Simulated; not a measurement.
# LuPd: response to strain, displacements and fields

The task, for LuPd: find the equilibrium cell, relax to small forces and stress, get the zone-centre modes and compute the elastic constants.

Computed with an electronic-structure code (DFT LDA, scalar-relativistic, plane waves, PAW, unless a step's input says otherwise).

### Step 1. The system as given

It takes space group Pm-3m (No. 221, cubic). Conventional cell: a = 3.415 Å, b = 3.415 Å, c = 3.415 Å, α = 90.00°, β = 90.00°, γ = 90.00°. Around Lu (site symmetry m-3m) lie 8 Pd at 2.96 Å. Pd (site symmetry m-3m) has 8 Lu at 2.96 Å as nearest neighbours.

Coordinates:

```
CELL_PARAMETERS angstrom
3.41500 0.00000 0.00000
0.00000 3.41500 0.00000
0.00000 0.00000 3.41500
ATOMIC_POSITIONS crystal
Lu 0.00000 0.00000 0.00000
Pd 0.50000 0.50000 0.50000
```

The structure comes from the Crystallography Open Database.

### Step 2. A first look at the start

input.yaml reads:

```yaml
crystal:
  lattice:
    - [3.415, 0.0, 0.0]
    - [0.0, 3.415, 0.0]
    - [0.0, 0.0, 3.415]
  atoms:
    - { symbol: Lu, position: [0.0, 0.0, 0.0] }
    - { symbol: Pd, position: [0.5, 0.5, 0.5] }
basis:
  ecutwfc: 420
kpoints:
  mp_grid: { grid: [6, 6, 6] }
hamiltonian:
  xc: lda
scf:
  occupations: { method: gaussian, width: 0.1 }
output:
  forces: true
  stress: true
  eigenvalues: true
```

Launch:

```sh
> dft run input.yaml --threads 1 --pin off --max-ram 2560MiB --backend cpu --events-out ev --progress --plain --runs-dir out
```

Output, cut to the lines that bear on the results:

```text
Warning: RAYON_NUM_THREADS=1 ignored (pool sized by the plan → 1); use --threads N
[...]
Pseudopotentials: kind: paw
Pseudopotential: Lu, paw, valence charge 25, recommended cutoff 420 eV (normal), Lu.paw
Pseudopotential: Pd, paw, valence charge 18, recommended cutoff 420 eV (normal), Pd.paw
Functional definition: SPW92
[...]
Crystal: 2 atoms, lattice volume = 39.826 Å³
Basis set: ecut = 420 eV, 751 PW (Γ)
Bands: 26, of which v1, the nominal top of the filled ones, is band 22 counted from 1 (21 counted from 0)
Symmetry: 48 space group operations
Space group: Pm-3m (ITA 221), of the structure as read, at distance tolerance 3.4e-5 Å
k-points: 20 of 216
[...]
SCF iter   8: F=-21339.413151 eV  HF=-21339.413151 eV  |F-HF|=6.88e-9  |Δ(HF+E_count)|=   2.27e-8  Δρ=2.23e-6  dr2=1.08e-9  ethr=1.96e-10  ⟨swp⟩=5.2  Hψ=2239  notcnv=0
[...]
SCF converged after 8 iterations
Free energy (F): -21339.413151 eV
[...]
E sigma→0 (E₀):  -21339.409402 eV
Entropy (-TS):   -0.007498 eV (-3.749 meV/atom)
Fermi energy:    17.852375 eV
[...]
--- Forces (eV/Å), atoms counted from 1 ---
  atom   1  Lu    -0.00000000     0.00000000     0.00000000
  atom   2  Pd     0.00000000     0.00000000     0.00000000
[...]
--- Stress (GPa, compression-positive) ---
       -6.834772       0.000000       0.000000
        0.000000      -6.834772       0.000000
        0.000000       0.000000      -6.834772
  P = ⅓ Tr σ = -6.8348 GPa (-68.348 kbar)
--- Band table (eV; the first three rows and the last of 20) ---
[... band rows left out ...]
[...]
```

It took 1.1 s on 1 thread of an x86-64 CPU, shared host; peak memory 0.32 GiB.

The probe gives pressure -6.8 GPa, largest force 0.00 eV/Å, gap on this mesh none (metal). By this gap the next run takes a mesh of 12×12×12.

(Part 1 of 4 ends here.)
